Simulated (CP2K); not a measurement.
Ge2W in CP2K: the effect of dispersion

Ge2W:

```
CELL_PARAMETERS angstrom
4.72106 0.00000 0.00000
2.38633 4.07355 0.00000
-3.55370 -2.03678 2.34759
ATOMIC_POSITIONS crystal
W 0.00000 0.00000 0.00000
Ge 0.66670 0.66670 0.00000
Ge 0.33330 0.33330 0.00000
```

Alike in all runs:

```yaml
Program: CP2K 2026.2
Task: single point
Functional: revPBE
Potentials_or_basis: POTENTIAL_UZH W GTH-PBE-q14, Ge GTH-PBE-q4; TZVP-MOLOPT-PBE-GTH basis
Density_cutoff: 6123 eV
k_mesh: 11 × 11 × 11
Occupations: fermi-dirac, width 0.05 eV
Spin: no spin polarisation
```

```tsv
dispersion	pressure (GPa)	largest force (eV/Å)
none	6.2	0.60
D3	-3.3	0.54
D3(BJ)	-4.8	0.62
D4	?	?
D3(BJ)+ATM	-4.0	0.62
```

**Question.** What does the run with dispersion D4 give?

**Answer.** Pressure -2.4 GPa; largest force 0.61 eV/Å.

Caveats: the potentials were made for another functional, which shifts forces and pressure; the cell's inner coordinates are idealised or old, which leaves forces on the atoms; the basis of atomic orbitals isn't converged, which shifts pressures, moduli and gaps; pairwise dispersion overbinds metals, which lowers pressure and volume (some runs).

Timing: 5 timed runs behind this (inputs of 3 atoms) needed 85 s to 1.9 min of wall time each (median 86 s), on one thread of Arm Neoverse V2. For example: revPBE+D3 single point, 85 s; revPBE+D3(BJ) single point, 86 s; revPBE single point, 86 s; revPBE+D4 single point, 87 s. Each time covers all that its run computed. The hosts were shared with other jobs, which can slow a run.
